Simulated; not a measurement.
# CHF3 on HfO2 (111), part 2 of 4

This session takes HfO2 and sets out to adsorb CHF3 from several starts and take the binding apart.

DFT PBE+D3(BJ), scalar-relativistic, plane waves, PAW. Earlier steps stand in the parts before.

## 3. CHF3, flat, over a bridge (O-O) site

Contents of input.yaml:

```yaml
crystal:
  lattice:
    - [7.174141898, 0.0, 0.0]
    - [-3.587070949, 6.212989134, 0.0]
    - [0.0, 0.0, 26.8919779135]
  atoms:
    - { symbol: O, position: [0.5, 0.5, 0.2974864856] }
    - { symbol: O, position: [0.5, 0.0, 0.2974864856] }
    - { symbol: O, position: [0.0, 0.5, 0.2974864856] }
    - { symbol: O, position: [0.0, 0.0, 0.2974864856] }
    - { symbol: Hf, position: [0.3333333333, 0.1666666667, 0.3247142259] }
    - { symbol: Hf, position: [0.3333333333, 0.6666666667, 0.3247142259] }
    - { symbol: Hf, position: [0.8333333333, 0.1666666667, 0.3247142259] }
    - { symbol: Hf, position: [0.8333333333, 0.6666666667, 0.3247142259] }
    - { symbol: O, position: [0.6666666667, 0.3333333333, 0.3519419663] }
    - { symbol: O, position: [0.6666666667, 0.8333333333, 0.3519419663] }
    - { symbol: O, position: [0.1666666667, 0.3333333333, 0.3519419663] }
    - { symbol: O, position: [0.1666666667, 0.8333333333, 0.3519419663] }
    - { symbol: O, position: [0.8333333333, 0.6666666667, 0.4063974469] }
    - { symbol: O, position: [0.8333333333, 0.1666666667, 0.4063974469] }
    - { symbol: O, position: [0.3333333333, 0.6666666667, 0.4063974469] }
    - { symbol: O, position: [0.3333333333, 0.1666666667, 0.4063974469] }
    - { symbol: Hf, position: [0.6666666667, 0.3333333333, 0.4333622451] }
    - { symbol: Hf, position: [0.6666666667, 0.8333333333, 0.4333622451] }
    - { symbol: Hf, position: [0.1666666667, 0.3333333333, 0.4333622451] }
    - { symbol: Hf, position: [0.1666666667, 0.8333333333, 0.4333622451] }
    - { symbol: O, position: [0.0, 0.5, 0.4610242915] }
    - { symbol: O, position: [0.0, 0.0, 0.4610242915] }
    - { symbol: O, position: [0.5, 0.5, 0.4610242915] }
    - { symbol: O, position: [0.5, 0.0, 0.4610242915] }
    - { symbol: O, position: [0.1666666667, 0.8333333333, 0.5135684041] }
    - { symbol: O, position: [0.1666666667, 0.3333333333, 0.5135684041] }
    - { symbol: O, position: [0.6666666667, 0.8333333333, 0.5135684041] }
    - { symbol: O, position: [0.6666666667, 0.3333333333, 0.5135684041] }
    - { symbol: Hf, position: [0.0, 0.5, 0.5409341156] }
    - { symbol: Hf, position: [0.0, 0.0, 0.5409341156] }
    - { symbol: Hf, position: [0.5, 0.5, 0.5409341156] }
    - { symbol: Hf, position: [0.5, 0.0, 0.5409341156] }
    - { symbol: O, position: [0.3333333333, 0.6666666667, 0.5705403187] }
    - { symbol: O, position: [0.3333333333, 0.1666666667, 0.5705403187] }
    - { symbol: O, position: [0.8333333333, 0.6666666667, 0.5705403187] }
    - { symbol: O, position: [0.8333333333, 0.1666666667, 0.5705403187] }
    - { symbol: F, position: [0.051396203, -0.1625517043, 0.6605299806] }
    - { symbol: C, position: [0.1717839116, 0.0462848529, 0.6776540465] }
    - { symbol: F, position: [0.0833333333, 0.1666666667, 0.6605299806] }
    - { symbol: F, position: [0.3806221986, 0.1347395964, 0.6605299806] }
    - { symbol: H, position: [0.1717839116, 0.0462848529, 0.7189079848] }
basis:
  ecutwfc: 420
kpoints:
  mp_grid: { grid: [3, 3, 1] }
hamiltonian:
  xc: pbe
  dispersion: d3bj
scf:
  occupations: { method: gaussian, width: 0.05 }
output:
  forces: true
  eigenvalues: true
  write_density: true
  write_potential: true
  elf: true
  volumetric_format: npy
relax:
  adjacent_minimum: "off"
  f_tol: 0.04
  max_steps: 100
  constraints: [{ sites: [0, 1, 2, 3, 4, 5, 6, 7, 8, 9, 10, 11, 12, 13, 14, 15] }]
efield:
  axis: 3
  dipole_correction: true
  ramp_width: 0.04
```

Run with:

```sh
$ dft run input.yaml --threads 8 --pin off --max-ram 20480MiB --backend cpu --events-out ev --progress --plain --runs-dir out
```

The log of the run:

```text
Warning: RAYON_NUM_THREADS=8 ignored (pool sized by the plan → 8); use --threads N
Engine: dft, aarch64-unknown-linux-gnu
Pseudopotentials: kind: paw
Pseudopotential: O, paw, valence charge 6, recommended cutoff 420 eV (normal), O.paw
Pseudopotential: Hf, paw, valence charge 26, recommended cutoff 420 eV (normal), Hf.paw
Pseudopotential: F, paw, valence charge 7, recommended cutoff 420 eV (normal), F.paw
Pseudopotential: C, paw, valence charge 4, recommended cutoff 420 eV (normal), C.paw
Pseudopotential: H, paw, valence charge 1, recommended cutoff 420 eV (normal), H.paw
Functional definition: PBE
  parameter kappa = 0.804
  parameter beta = 0.06672455060314922
  exchange = pbe_x(kappa = kappa, mu = beta*pi^2/3)
  correlation = pbe_c(beta = beta)
Crystal: 41 atoms, lattice volume = 1198.653 Å³
Basis set: ecut = 420 eV, 23303 PW (Γ), exchange–correlation on 96×96×360 points (8 copies of the dense FFT grid, shifted against one another)
Bands: 290, of which v1, the nominal top of the filled ones, is band 241 counted from 1 (240 counted from 0)
Symmetry: 1 space group operations
Space group: P1 (ITA 1), of the structure as read, at distance tolerance 1.1e-4 Å
k-points: 5 of 9 (time reversal used)
Non-local potential: O, projectors of the file, l = 0: 2, l = 1: 2, l = 2: 1
Non-local potential: Hf, projectors of the file, l = 0: 3, l = 1: 2, l = 2: 2, l = 3: 3
Non-local potential: F, projectors of the file, l = 0: 2, l = 1: 2, l = 2: 1
Non-local potential: C, projectors of the file, l = 0: 2, l = 1: 2, l = 2: 1
Non-local potential: H, projectors of the file, l = 0: 2, l = 1: 1
PAW form: soft (Blöchl's): semilocal exchange-correlation on the pseudo side does not see the compensation charge
PAW one-centre angular grid: O, 110 points (default); XC on 64 Gauss nodes
PAW one-centre angular grid: Hf, 590 points (default); XC on 64 Gauss nodes
PAW one-centre angular grid: F, 110 points (default); XC on 64 Gauss nodes
PAW one-centre angular grid: C, 110 points (default); XC on 64 Gauss nodes
PAW one-centre angular grid: H, 110 points (default); XC on 64 Gauss nodes
Initial density: superposition of atomic densities (neutral atoms: chi_scale 0, normalization atom), corrected by the library's trained network
Initial wavefunctions: pseudopotential atomic-orbital guess
Functional: x = pbe(κ = 0.804, μ = 0.2195149727645171), c = pbe(β = 0.06672455060314922)
SCF iter   1: F=—  HF=-205029.202754 eV  |F-HF|=—  |Δ(HF+E_count)|=         —  Δρ=2.68e-3  dr2=1.50e-1  ethr=1.77e-3  p=-0.150 e·Å  D=-2.26e-2 V/Å  ΔV_dip=0.61 eV  dr2_dipole=2.22e-2  V_vac-E_F(+/−)=4.82/4.21 eV  ⟨swp⟩=6.8  Hψ=5762  notcnv=0  defer=49
efield: sawtooth ramp at fractional position 0.9882 (placed from the atoms, in the widest stretch of the axis that holds none; the zero of the levels goes with the place), width 0.0400; the density the first Hamiltonian is built on has a dipole p = -0.150 e·Å; the dipole correction subtracts the counter field D = -2.26e-2 V/Å, which shifts the + side's vacuum level by +0.61 eV against the − side's; the planar-averaged density in the ramp window peaks in size at 3.1e-5 e/Å³
preconditioner: auto → Resta (q_TF=auto, 2.344 Å⁻¹)  ε∞=2.7  [insulator: Δε(μ)=4.152 eV  Ē_g=17.581 eV  σ=0.050 eV  W_gap=1.00  n_scr=278 (ndim 8)  ℏωp=23.0 eV  f_vac=0.607  D(μ)=0.00/eV (n_scr^D=0)  ε∞_Penn≈2.7  vacuum switching on, ρ_ref=2.2e-2 e/Å³]
SCF iter   2: F=—  HF=-205029.164915 eV  |F-HF|=—  |Δ(HF+E_count)|=   3.78e-2  Δρ=1.49e-3  dr2=3.62e-2  ethr=3.11e-5  p=0.049 e·Å  D=7.44e-3 V/Å  ΔV_dip=-0.20 eV  dr2_dipole=1.25e-3  V_vac-E_F(+/−)=4.07/4.27 eV  ⟨swp⟩=2.0  Hψ=2828  notcnv=0  defer=199
SCF iter   3: F=—  HF=-205029.159507 eV  |F-HF|=—  |Δ(HF+E_count)|=   5.41e-3  Δρ=7.73e-4  dr2=1.15e-2  ethr=7.51e-6  p=0.125 e·Å  D=1.89e-2 V/Å  ΔV_dip=-0.51 eV  dr2_dipole=2.57e-4  V_vac-E_F(+/−)=3.75/4.26 eV  ⟨swp⟩=2.0  Hψ=2133  notcnv=0  defer=199
SCF iter   4: F=—  HF=-205029.158035 eV  |F-HF|=—  |Δ(HF+E_count)|=   1.47e-3  Δρ=4.05e-4  dr2=1.78e-3  ethr=2.38e-6  p=0.178 e·Å  D=2.69e-2 V/Å  ΔV_dip=-0.72 eV  dr2_dipole=2.53e-5  V_vac-E_F(+/−)=3.52/4.24 eV  ⟨swp⟩=2.0  Hψ=2540  notcnv=0  defer=202
SCF iter   5: F=—  HF=-205029.157896 eV  |F-HF|=—  |Δ(HF+E_count)|=   1.39e-4  Δρ=1.45e-4  dr2=2.54e-4  ethr=3.69e-7  p=0.189 e·Å  D=2.85e-2 V/Å  ΔV_dip=-0.77 eV  dr2_dipole=2.21e-6  V_vac-E_F(+/−)=3.47/4.24 eV  ⟨swp⟩=2.4  Hψ=2128  notcnv=0  defer=202
SCF iter   6: F=—  HF=-205029.157904 eV  |F-HF|=—  |Δ(HF+E_count)|=   7.48e-6  Δρ=6.26e-5  dr2=4.27e-5  ethr=5.27e-8  p=0.189 e·Å  D=2.85e-2 V/Å  ΔV_dip=-0.77 eV  dr2_dipole=1.23e-7  V_vac-E_F(+/−)=3.47/4.23 eV  ⟨swp⟩=3.0  Hψ=2343  notcnv=0  defer=202
SCF iter   7: F=-205029.157915 eV  HF=-205029.157910 eV  |F-HF|=4.68e-6  |Δ(HF+E_count)|=   6.71e-6  Δρ=1.63e-5  dr2=2.86e-6  ethr=8.30e-9  p=0.188 e·Å  D=2.84e-2 V/Å  ΔV_dip=-0.76 eV  dr2_dipole=5.87e-9  V_vac-E_F(+/−)=3.47/4.23 eV  ⟨swp⟩=22.8  Hψ=17720  notcnv=0
SCF 1 converged in 7 iterations: F = -205029.157915 eV  dr2 = 2.86e-6
relax step   1: F+E_penalty+E_count = -205029.15791502 eV  Δ(F+E_penalty+E_count) = +0.000e0 eV  max|allowed force component| = 1.435e0 eV/Å  Δτ_max = 0.0000 Å  (7 SCF iters, dr2 threshold 4.00e-5 eV, accepted)
[... 12 lines left out ...]
relax step   2: F+E_penalty+E_count = -205029.35600359 eV  Δ(F+E_penalty+E_count) = -1.981e-1 eV  max|allowed force component| = 6.737e-1 eV/Å  Δτ_max = 0.1947 Å  (6 SCF iters, dr2 threshold 1.00e-4 eV, accepted)
[... 24 lines left out ...]
relax step   4: F+E_penalty+E_count = -205029.45966404 eV  Δ(F+E_penalty+E_count) = -3.041e-2 eV  max|allowed force component| = 5.555e-2 eV/Å  Δτ_max = 0.1947 Å  (9 SCF iters, dr2 threshold 1.72e-6 eV, accepted)
[... 28 lines left out ...]
relax step   6: F+E_penalty+E_count = -205029.46634060 eV  Δ(F+E_penalty+E_count) = -6.677e-3 eV  max|allowed force component| = 7.780e-2 eV/Å  Δτ_max = 0.1000 Å  (10 SCF iters, accepted)
[... 24 lines left out ...]
relax step   8: F+E_penalty+E_count = -205029.47383749 eV  Δ(F+E_penalty+E_count) = -2.574e-3 eV  max|allowed force component| = 1.313e-1 eV/Å  Δτ_max = 0.1052 Å  (5 SCF iters, dr2 threshold 4.50e-5 eV, accepted)
[... 17 lines left out ...]
relax step  10: F+E_penalty+E_count = -205029.47454462 eV  Δ(F+E_penalty+E_count) = +1.572e-9 eV  max|allowed force component| = 3.407e-2 eV/Å  Δτ_max = 0.0000 Å  (3 SCF iters, accepted)
WARN: The output density's exchange-correlation potential varies sharply where the density is thin. Do not read a vacuum level from v_tot or v_xc, or from such a field of the output density. On a cell that repeats whose density bears no net charge and no dipole along the vacuum's axis use v_es (v_loc + v_h of the components); under efield.dipole_correction with no amplitude use v_es + v_field, which holds any external_charges[].barrier, or the levels of the report's work_function block, which leave it out; under a non-zero efield.amplitude the vacuum is tilted and has no level; on a cell that repeats and bears such a dipole with no correction it is tilted too, and efield.dipole_correction with no amplitude gives each side of its ramp a level where efield: is served; in a cell that repeats whose density bears a net charge (total_charge, or a fill off its count) it is curved and has none; of a slab under crystal.periodic whose density bears no net charge use v_es, which has a level on each side, short of where the two are joined; of another it falls or rises all the way out and has none; of a slab beside external_charges read slab_vacuum_level instead, which it has where they leave it neutral. The grid or the basis barely resolves most such structure, and the values can differ between equally converged runs; as a rule a tighter scf.convergence.dr2_threshold does not remove it. Where the density itself ripples (under the LDA too) a higher basis.ecutwfc lessens it. The files hold the spikes' plane waves up to the density's cutoff. Files: v_tot_of_output_density and the like, and their columns of v_z.tsv (output.write_potential); v_xc_of_output_density and the like, and their columns of v_comp_z.tsv (output.write_potential_components). Measured: with its Gaussian average of σ = 0.25 Å subtracted twice, the exchange-correlation potential is over 0.1 eV at 2597 of the grid points where the equally averaged density (valence and model cores) is under 1e-3 e/Å³, and 1.02 eV at the most among them, at an averaged density of 5.3e-4 e/Å³. The input density's (outcome.potential() and, of a run that writes arrays, v_tot and v_xc) is over 0.1 eV, so measured, at 2426 points of its own thin density, 1.02 eV at the most. See output.write_potential in the manual, Limitations
SCF converged after 3 iterations
Free energy (F): -205029.474545 eV
Harris-Foulkes:  -205029.474545 eV  (|F-HF|=1.52e-8)
Internal energy: -205029.474545 eV  (E = F + TS)
E sigma→0 (E₀):  -205029.474545 eV
Fermi energy:    3.456652 eV
Dipole field:    D = 0.022690 V/Å  (p = 0.150300 e·Å, saw-weighted, corrected)
Work function:   Φ+ = 3.6303 eV   Φ− = 4.2404 eV
Levels:          The Fermi level and band energies are counted from a zero that moves with the ramp; work functions are not
--- Per-component energies (eV) ---
  E_band       = -6184.866494
  E_kinetic    = 9940.013732
  E_local      = -951252.678036  (includes V_loc(G=0)·N_el)
  E_nonlocal   = -13524.273577
  E_hartree    = 469189.101527
  E_xc         = -5653.785043
  E_vxc        = -5814.306526  (∫ρ·V_xc dr)
  E_paw        = -87605.511186  (= ΣΔE_a)
  E_vpaw       = 16069.931205  (= ΣTr[D̂ρ^β])
  E_aug_tail   = 0.064312  (compensation charges beyond the density's cutoff)
  E_efield     = 0.001705  (sawtooth field / dipole correction)
  E_vefield    = 18.095351  (∫n·V_field dr)
  E_ewald      = 373884.159655
  E_disp       = -6.567633  (pairwise vdW)
  E_smearing   = -0.000000  (= −TS)
  E_closure    = -0.000000  (closes the sum)
  Σ components = -205029.474545   (vs F -205029.474545, Δ=0.00e0)
--- Forces (eV/Å), atoms counted from 1 ---
  atom   1  O     -0.00008875     0.00091929    -0.69171369
  atom   2  O      0.00127077    -0.00030162    -0.69217450
  atom   3  O      0.00003372    -0.00057604    -0.69302215
  atom   4  O     -0.00132117    -0.00022167    -0.69238171
  atom   5  Hf     0.00028765    -0.00103726     0.90457812
  atom   6  Hf    -0.00354909    -0.00086055     0.90038077
  atom   7  Hf    -0.00032657     0.00307301     0.89412062
  atom   8  Hf     0.00356560    -0.00125643     0.89904262
  atom   9  O      0.00450940     0.00004223     0.24247373
  atom  10  O      0.00059287     0.00246369     0.23125401
  atom  11  O     -0.00476291    -0.00075374     0.25116198
  atom  12  O     -0.00095731    -0.00283480     0.26007423
  atom  13  O     -0.03971730    -0.00003941    -0.44450669
  atom  14  O     -0.00610193    -0.02898125    -0.42756255
  atom  15  O      0.03868884     0.00578016    -0.45821986
  atom  16  O      0.00344402     0.01602283    -0.48076385
  atom  17  Hf     0.00085558     0.00236550    -0.00499259
  atom  18  Hf    -0.00065736    -0.00127992     0.00656794
  atom  19  Hf    -0.00046371     0.00139774     0.00072646
  atom  20  Hf     0.00051114    -0.00262775    -0.00391905
  atom  21  O     -0.00191072     0.00218670    -0.00416765
  atom  22  O      0.00459744    -0.00000027     0.00489204
  atom  23  O      0.00011192    -0.00304918     0.00581790
  atom  24  O     -0.00482807     0.00004234     0.00378568
  atom  25  O     -0.00328067     0.00678736     0.00042826
  atom  26  O      0.00153364    -0.00530189    -0.00459366
  atom  27  O      0.00492535     0.00293029    -0.00567679
  atom  28  O      0.00086727    -0.00058114    -0.00489356
  atom  29  Hf     0.00610609    -0.00406837     0.00816770
  atom  30  Hf    -0.01508112    -0.00241642    -0.00081901
  atom  31  Hf    -0.00534187     0.00923964     0.00719764
  atom  32  Hf     0.01071842    -0.00733179     0.00392903
  atom  33  O     -0.00111305    -0.00116181     0.00023412
  atom  34  O      0.00516696     0.00505720    -0.01587549
  atom  35  O      0.00214373    -0.00537739    -0.00160304
  atom  36  O     -0.00290269     0.00482595     0.00131909
  atom  37  F      0.00456508     0.03407415     0.01906544
  atom  38  C     -0.00015157    -0.01391396    -0.00068908
  atom  39  F      0.00538950    -0.00765604     0.00627594
  atom  40  F     -0.01306205    -0.01356664     0.00121009
  atom  41  H      0.00571673     0.00793794    -0.02507122
  max |Σ_I F_I| component: 5.73e-5 eV/Å
--- Band table (eV; the first three rows and the last of 5) ---
[... 4 lines left out ...]
--- Relaxed structure (10 steps of the walk, 9 accepted, 0 SCFs on fresh bases) ---
  F+E_penalty+E_count = -205029.47454462 eV   max|allowed force component| = 3.407e-2 eV/Å
  atoms:
    - { symbol: O, position: [0.5, 0.5, 0.2974864856] }
    - { symbol: O, position: [0.5, 0.0, 0.2974864856] }
    - { symbol: O, position: [0.0, 0.5, 0.2974864856] }
    - { symbol: O, position: [0.0, 0.0, 0.2974864856] }
    - { symbol: Hf, position: [0.3333333333, 0.1666666667, 0.32471422589999993] }
    - { symbol: Hf, position: [0.33333333330000003, 0.6666666667000001, 0.32471422589999993] }
    - { symbol: Hf, position: [0.8333333333, 0.1666666667, 0.32471422589999993] }
    - { symbol: Hf, position: [0.8333333333, 0.6666666667000001, 0.32471422589999993] }
    - { symbol: O, position: [0.6666666667, 0.3333333333, 0.35194196629999996] }
    - { symbol: O, position: [0.6666666667, 0.8333333333, 0.35194196629999996] }
    - { symbol: O, position: [0.16666666670000002, 0.3333333333, 0.35194196629999996] }
    - { symbol: O, position: [0.16666666670000002, 0.8333333333, 0.35194196629999996] }
    - { symbol: O, position: [0.8333333333, 0.6666666667000001, 0.4063974469] }
    - { symbol: O, position: [0.8333333333, 0.1666666667, 0.4063974469] }
    - { symbol: O, position: [0.33333333330000003, 0.6666666667000001, 0.4063974469] }
    - { symbol: O, position: [0.3333333333, 0.1666666667, 0.4063974469] }
    - { symbol: Hf, position: [0.6665571356353786, 0.33324751430369226, 0.43335928073082075] }
    - { symbol: Hf, position: [0.6666030128682552, 0.8332782234542592, 0.43330027544632305] }
    - { symbol: Hf, position: [0.16670484958223947, 0.3333142616432602, 0.4333760913295129] }
    - { symbol: Hf, position: [0.16668232884301598, 0.8333806146893729, 0.4334096174151915] }
    - { symbol: O, position: [0.00034555558832322086, 0.500346010790156, 0.4608499477903658] }
    - { symbol: O, position: [0.0006212246201294934, 0.00011423527140710642, 0.46103305004746803] }
    - { symbol: O, position: [0.4996138121115399, 0.49949710240882145, 0.46113798958166274] }
    - { symbol: O, position: [0.4992942112077481, -9.851462956702555e-5, 0.4610417440715447] }
    - { symbol: O, position: [0.16571537375941459, 0.8320617980080512, 0.5138273303899182] }
    - { symbol: O, position: [0.1651010907407195, 0.3332526786869556, 0.5136583920380665] }
    - { symbol: O, position: [0.6671151063563974, 0.8340435283789532, 0.5133044374107611] }
    - { symbol: O, position: [0.6682357930852119, 0.3334912317712353, 0.5134918569411122] }
    - { symbol: Hf, position: [-0.00022590634654906516, 0.4997602468572563, 0.5407514040593449] }
    - { symbol: Hf, position: [-0.0005982276066538902, -0.00014652529668304816, 0.5409384388388484] }
    - { symbol: Hf, position: [0.5003048990215471, 0.5001941606535907, 0.5410222217661879] }
    - { symbol: Hf, position: [0.500397729796089, 4.227753886399162e-5, 0.5409594330831324] }
    - { symbol: O, position: [0.3348110802728291, 0.6669058686941156, 0.5705994419195466] }
    - { symbol: O, position: [0.3343298842105552, 0.16761208907964786, 0.5700633821701963] }
    - { symbol: O, position: [0.8312466051947094, 0.6661608803545223, 0.5705263736534975] }
    - { symbol: O, position: [0.8322365227234525, 0.1653036460845967, 0.5708198015667756] }
    - { symbol: F, position: [0.12153951364487317, -0.11319422301666876, 0.6691641264805598] }
    - { symbol: C, position: [0.21287899547081326, 0.0706587868440231, 0.6959072716055521] }
    - { symbol: F, position: [0.14777880286229716, 0.20332788896810752, 0.6772173641876541] }
    - { symbol: F, position: [0.4288892078660723, 0.16647026825216574, 0.6913606326173877] }
    - { symbol: H, position: [0.16582484678962925, 0.035361539063628745, 0.7352414743095217] }
```

It took 9.1 min on 8 threads of Arm Neoverse V2, shared host; peak memory 6.9 GiB.

The steps of the relaxation:

```csv
step,energy from step 1 (eV/cell),largest force component (eV/Å)
1,0.0000,1.4347
2,-0.1981,0.6737
3,-0.2713,0.1658
4,-0.3017,0.0556
5,-0.3000,0.2427
6,-0.3084,0.0778
7,-0.3133,0.2121
8,-0.3159,0.1313
9,-0.3166,0.0342
10,-0.3166,0.0341
```

Step 1 is the start. Step 5 was tried and not accepted.

Read from this run: gap on the mesh 4.17 eV; ionisation potential 5.72 eV (top face), 6.33 eV (bottom face); electron affinity 1.54 eV (top face), 2.15 eV (bottom face); dipole along +c 0.150 e·Å per cell.

Plane-averaged electrostatic potential energy of an electron across the slab, counted from the valence-band top:

(z (Å), V (eV)): (2.09, 6.33), (2.69, 6.33), (2.99, 6.33), (3.59, 6.33), (3.88, 6.33), (4.48, 6.33), (5.08, 6.33), (5.38, 6.32), (5.98, 6.29), (6.57, 6.09), (6.87, 5.72), (7.47, 1.58), (7.77, -3.72), (8.37, -10.60), (8.96, -10.26), (9.26, -10.18), (9.86, -1.14), (10.16, 2.43), (10.76, -5.32), (11.35, -10.98), (11.65, -9.62), (12.25, -9.86), (12.55, -5.42), (13.15, 2.14), (13.74, -6.77), (14.04, -10.26), (14.64, -8.95), (15.24, -7.97), (15.54, -3.34), (16.14, 5.27), (16.43, 6.24), (17.03, 6.65), (17.63, 5.16), (17.93, 3.45), (18.53, 1.39), (18.82, 2.51), (19.42, 5.30), (20.02, 5.39), (20.32, 5.63), (20.92, 5.71), (21.21, 5.71), (21.81, 5.72), (22.41, 5.72), (22.71, 5.72), (23.31, 5.72), (23.90, 5.72), (24.20, 5.72), (24.80, 5.72), (25.10, 5.72), (25.70, 5.72)

Density in a lattice plane of the grid's cell (edges 7.17 and 26.89 Å, at 0.148 of the third edge), which holds O and Hf and F and H.

Ten even steps from '0' (0.00 e/Å³) to '9' (13.69 e/Å³):
```
000000
000000
000000
000000
000000
010000
000000
000000
000000
003003
009009
000000
005005
000000
000000
000000
000000
000000
000000
000000
```
Columns run along the first of these edges and rows up along the second, over one cell in 6 and 20 even steps from the bottom left corner. Atoms in the plane (fractional): O at (0.33, 0.35), O at (0.83, 0.35), Hf at (0.33, 0.43), Hf at (0.83, 0.43), O at (0.83, 0.51), O at (0.33, 0.51), F at (0.20, 0.68), H at (0.04, 0.74).

ELF in the same plane.

Ten even steps from '0' (0.00) to '9' (1.00):
```
000000
000000
000000
500000
930000
565005
472007
110210
105105
017017
218218
103103
124124
321321
210210
000000
000000
000000
000000
000000
```
Columns run along the first of these edges and rows up along the second, over one cell in 6 and 20 even steps from the bottom left corner. Atoms in the plane (fractional): O at (0.33, 0.35), O at (0.83, 0.35), Hf at (0.33, 0.43), Hf at (0.83, 0.43), O at (0.83, 0.51), O at (0.33, 0.51), F at (0.20, 0.68), H at (0.04, 0.74).

Both are smooth fields of the valence electrons: close to the nuclei they are not physical.

Outside the cores ELF peaks at 1.00 at H; 0.86 beside F, off the lines to its neighbours, 0.6 Å from F; 0.84 in the shell around O, 0.6 Å from O.

[end of part 2 of 4]
